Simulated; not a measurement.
# NaTl: a listed cell, distorted in several ways, part 2 of 2

Aim: see how energy, forces, stress and gap of NaTl answer to random distortions, further strains and shifts, other functionals. Nothing is relaxed unless a step says so.

DFT PBEsol, scalar-relativistic, plane waves, PAW. The steps go on from the part before.

## Step 6: Another functional, on a distorted cell: r2SCAN

Against the listed cell: strain xx, yy, zz, yz, xz, xy = +4.8, +4.8, +4.8, +0.0, +0.0, +0.0 %.

input.yaml reads:

```yaml
crystal:
  lattice:
    - [0.0, 3.913548516, 3.913548516]
    - [3.913548516, 0.0, 3.913548516]
    - [3.913548516, 3.913548516, 0.0]
  atoms:
    - { symbol: Na, position: [0.5, 0.5, 0.5] }
    - { symbol: Na, position: [0.75, 0.75, 0.75] }
    - { symbol: Tl, position: [0.0, 0.0, 0.0] }
    - { symbol: Tl, position: [0.25, 0.25, 0.25] }
basis:
  ecutwfc: 500
kpoints:
  mp_grid: { grid: [10, 10, 10] }
hamiltonian:
  xc: r2scan
scf:
  occupations: { method: gaussian, width: 0.1 }
output:
  forces: true
  stress: true
  eigenvalues: true
```

On the command line:

```
$ dft run input.yaml --threads 1 --pin off --max-ram 1331MiB --backend cpu --events-out ev --progress --plain --runs-dir out
```

Log, shortened:

```text
Warning: RAYON_NUM_THREADS=1 ignored (pool sized by the plan → 1); use --threads N
[...]
Pseudopotentials: kind: paw
Pseudopotential: Na, paw, valence charge 9, recommended cutoff 500 eV (meta_gga), Na.paw
Pseudopotential: Tl, paw, valence charge 13, recommended cutoff 500 eV (meta_gga), Tl.paw
Functional definition: r2SCAN
[...]
Crystal: 4 atoms, lattice volume = 119.879 Å³
Basis set: ecut = 500 eV, 3071 PW (Γ), exchange–correlation on 180×180×180 points (64 copies of the dense FFT grid, shifted against one another)
Bands: 27, of which v1, the nominal top of the filled ones, is band 22 counted from 1 (21 counted from 0)
Symmetry: 48 space group operations
Space group: Fd-3m (ITA 227), of the structure as read, at distance tolerance 4.9e-5 Å
k-points: 47 of 1000
[...]
SCF iter   1: F=—  HF=-25894.953717 eV  |F-HF|=—  |Δ(HF+E_count)|=         —  Δρ=8.71e-3  dr2=6.74e-2  dr2_τ=1.83e-2  ethr=1.77e-3  ⟨swp⟩=6.0  Hψ=5055  notcnv=0
[...]
SCF iter   8: F=-25894.947676 eV  HF=-25894.947676 eV  |F-HF|=2.52e-8  |Δ(HF+E_count)|=   3.40e-7  Δρ=4.37e-6  dr2=3.31e-8  dr2_τ=1.68e-9  ethr=2.27e-10  ⟨swp⟩=7.1  Hψ=5564  notcnv=0
[...]
SCF converged after 8 iterations
Free energy (F): -25894.947676 eV
[...]
E sigma→0 (E₀):  -25894.943879 eV
Entropy (-TS):   -0.007593 eV (-1.898 meV/atom)
Fermi energy:    6.319156 eV
[...]
--- Forces (eV/Å), atoms counted from 1 ---
  atom   1  Na     0.00000000    -0.00000000     0.00000000
  atom   2  Na     0.00000000    -0.00000000    -0.00000000
  atom   3  Tl     0.00000000     0.00000000     0.00000000
  atom   4  Tl    -0.00000000    -0.00000000     0.00000000
[...]
--- Stress (GPa, compression-positive) ---
       -2.263108      -0.000000       0.000000
        0.000000      -2.263108      -0.000000
       -0.000000      -0.000000      -2.263108
  P = ⅓ Tr σ = -2.2631 GPa (-22.631 kbar)
--- Band table (eV; the first three rows and the last of 47) ---
[... band rows left out ...]
[...]
```

It took 10 s on 1 thread of an x86-64 CPU, shared host; peak memory 0.96 GiB.

## Step 7: Random moves and strain, cell strained

The change: strain xx, yy, zz, yz, xz, xy = -1.8, -1.3, -3.2, +0.9, -2.0, -0.3 %; atoms moved by 0.25 Å root mean square, at most 0.36 Å.

input.yaml reads:

```yaml
crystal:
  lattice:
    - [-0.086696313, 3.71961174, 3.646437213]
    - [3.595151544, 0.020207973, 3.539532927]
    - [3.657867231, 3.675423141, -0.042507714]
  atoms:
    - { symbol: Na, position: [0.4950044173, 0.5716970524, 0.4352635665] }
    - { symbol: Na, position: [0.7894305678, 0.707260461, 0.7806334163] }
    - { symbol: Tl, position: [-0.0301662517, -0.0040505448, 0.0333895537] }
    - { symbol: Tl, position: [0.2457285894, 0.2250930313, 0.2507134634] }
basis:
  ecutwfc: 420
kpoints:
  mp_grid: { grid: [10, 10, 10] }
hamiltonian:
  xc: pbesol
scf:
  occupations: { method: gaussian, width: 0.1 }
output:
  forces: true
  stress: true
  eigenvalues: true
```

On the command line:

```
$ dft run input.yaml --threads 1 --pin off --max-ram 1331MiB --backend cpu --events-out ev --progress --plain --runs-dir out
```

Log, shortened:

```text
Warning: RAYON_NUM_THREADS=1 ignored (pool sized by the plan → 1); use --threads N
[...]
Pseudopotentials: kind: paw
Pseudopotential: Na, paw, valence charge 9, recommended cutoff 420 eV (normal), Na.paw
Pseudopotential: Tl, paw, valence charge 13, recommended cutoff 420 eV (normal), Tl.paw
Functional definition: PBEsol
[...]
Crystal: 4 atoms, lattice volume = 97.768 Å³
Basis set: ecut = 420 eV, 1919 PW (Γ), exchange–correlation on 72×72×72 points (8 copies of the dense FFT grid, shifted against one another)
Bands: 27, of which v1, the nominal top of the filled ones, is band 22 counted from 1 (21 counted from 0)
Symmetry: 1 space group operations
Space group: P1 (ITA 1), of the structure as read, at distance tolerance 4.6e-5 Å
k-points: 504 of 1000 (time reversal used)
[...]
SCF iter   1: F=—  HF=-25543.230544 eV  |F-HF|=—  |Δ(HF+E_count)|=         —  Δρ=2.77e-3  dr2=6.73e-3  ethr=1.77e-3  ⟨swp⟩=5.8  Hψ=55229  notcnv=0
[...]
SCF iter   7: F=-25543.223258 eV  HF=-25543.223258 eV  |F-HF|=1.05e-8  |Δ(HF+E_count)|=   4.75e-7  Δρ=5.86e-6  dr2=4.61e-8  ethr=2.27e-10  ⟨swp⟩=5.1  Hψ=59482  notcnv=0
[...]
SCF converged after 7 iterations
Free energy (F): -25543.223258 eV
[...]
E sigma→0 (E₀):  -25543.220775 eV
Entropy (-TS):   -0.004965 eV (-1.241 meV/atom)
Fermi energy:    8.318124 eV
[...]
--- Forces (eV/Å), atoms counted from 1 ---
  atom   1  Na    -0.34209890     0.81363374    -0.77115662
  atom   2  Na    -0.03217409    -0.57358322     0.13788087
  atom   3  Tl    -0.44596276     0.11136178     0.08895216
  atom   4  Tl     0.82021777    -0.35143138     0.54430586
[...]
--- Stress (GPa, compression-positive) ---
        3.270959      -0.516114       1.529833
       -0.516113       3.104339      -1.077050
        1.529833      -1.077050       3.585491
  P = ⅓ Tr σ = 3.3203 GPa (33.203 kbar)
--- Band table (eV; the first three rows and the last of 504) ---
[... band rows left out ...]
[...]
```

Run time: 57 s. Hardware: 1 thread of an x86-64 CPU, shared host; peak memory 1.2 GiB.

Sizes of the forces (eV/Å): Na1 1.17, Na2 0.59, Tl3 0.47, Tl4 1.05.

## Step 8: A distortion of lower symmetry

Against the listed cell: strain xx, yy, zz, yz, xz, xy = -1.9, -4.3, -4.3, -0.1, -4.0, -4.0 %; atoms moved by 0.03 Å root mean square, at most 0.04 Å.

input.yaml reads:

```yaml
crystal:
  lattice:
    - [-0.298824, 3.572179449, 3.572179449]
    - [3.51342318, -0.151802592, 3.425158041]
    - [3.51342318, 3.425158041, -0.151802592]
  atoms:
    - { symbol: Na, position: [0.5030345426, 0.4980186141, 0.4980186141] }
    - { symbol: Na, position: [0.7496336643, 0.7542734973, 0.7542734973] }
    - { symbol: Tl, position: [-0.0067017943, -0.0007877207, -0.0007877207] }
    - { symbol: Tl, position: [0.2540335874, 0.2484956092, 0.2484956092] }
basis:
  ecutwfc: 420
kpoints:
  mp_grid: { grid: [8, 10, 10] }
hamiltonian:
  xc: pbesol
scf:
  occupations: { method: gaussian, width: 0.1 }
output:
  forces: true
  stress: true
  eigenvalues: true
  populations: true
```

On the command line:

```
$ dft run input.yaml --threads 1 --pin off --max-ram 1331MiB --backend cpu --events-out ev --progress --plain --runs-dir out
```

Log, shortened:

```text
Warning: RAYON_NUM_THREADS=1 ignored (pool sized by the plan → 1); use --threads N
[...]
Pseudopotentials: kind: paw
Pseudopotential: Na, paw, valence charge 9, recommended cutoff 420 eV (normal), Na.paw
Pseudopotential: Tl, paw, valence charge 13, recommended cutoff 420 eV (normal), Tl.paw
Functional definition: PBEsol
[...]
Crystal: 4 atoms, lattice volume = 93.285 Å³
Basis set: ecut = 420 eV, 1809 PW (Γ), exchange–correlation on 72×72×72 points (8 copies of the dense FFT grid, shifted against one another)
Bands: 27, of which v1, the nominal top of the filled ones, is band 22 counted from 1 (21 counted from 0)
Symmetry: 2 space group operations
Space group: Cm (ITA 8), of the structure as read, at distance tolerance 4.5e-5 Å
k-points: 227 of 800 (time reversal used)
[...]
SCF converged after 7 iterations
Free energy (F): -25543.384570 eV
[...]
E sigma→0 (E₀):  -25543.381854 eV
Entropy (-TS):   -0.005431 eV (-1.358 meV/atom)
Fermi energy:    8.839292 eV
[...]
--- Forces (eV/Å), atoms counted from 1 ---
  atom   1  Na     0.07824821     0.04997570     0.04997570
  atom   2  Na    -0.15428070    -0.12363922    -0.12363922
  atom   3  Tl     0.03634762     0.15459249     0.15459249
  atom   4  Tl     0.03968334    -0.08092802    -0.08092802
[...]
--- Stress (GPa, compression-positive) ---
        3.971037       2.571520       2.571520
        2.571520       4.047774       0.546587
        2.571520       0.546587       4.047774
  P = ⅓ Tr σ = 4.0222 GPa (40.222 kbar)
--- Band table (eV; the first three rows and the last of 227) ---
[... band rows left out ...]
[...]
--- Löwdin populations: 4 sites ---
  site symbol       q [e]
     0     Na      8.2775
     1     Na      8.2770
     2     Tl     13.6919
     3     Tl     13.6894
  spilling = 0.001460 (of n_electrons = 44.000000)
```

Run time: 30 s. Hardware: 1 thread of an x86-64 CPU, shared host; peak memory 0.76 GiB.

By site:

```csv
atom,Löwdin electrons
Na1,8.28
Na2,8.28
Tl3,13.69
Tl4,13.69
```

Sizes of the forces (eV/Å): Na1 0.11, Na2 0.23, Tl3 0.22, Tl4 0.12.

## Step 9: Results

What follows sums up all 2 parts.

```
step                                             case  energy (meV/atom)  pressure (GPa)  largest force (eV/Å)  gap on the mesh (eV)
   2                       a change within a subgroup               +0.0             2.8                  0.15                  0.00
   3                  a change within the space group               -8.5            -1.6                  0.00                  0.00
   4                   a distortion of lower symmetry              +8.4*            -2.0                  0.10                  0.00
   5                 functional and cell changed: PBE                n/a             4.3                  0.00                  0.00
   6  another functional, on a distorted cell: r2SCAN                n/a            -2.3                  0.00                  0.00
   7           random moves and strain, cell strained              +77.3             3.3                  1.17                  0.00
   8                   a distortion of lower symmetry             +37.1*             4.0                  0.23                  0.00
```

Energies are counted from step 2, with the smearing taken to zero; a star marks another k mesh, which can shift energies by itself, so starred rows don't rank against the others. Other atoms or functionals have another zero of energy (n/a). A gap of 0.00 means none on the mesh at this level.

What this shows: Among the distorted cells of the listed formula and level the largest force, 1.17 eV/Å, acts on Na1 in step 7. The distorted cells of the listed formula and level show no gap on the mesh. Spin-orbit coupling is left out for Tl.
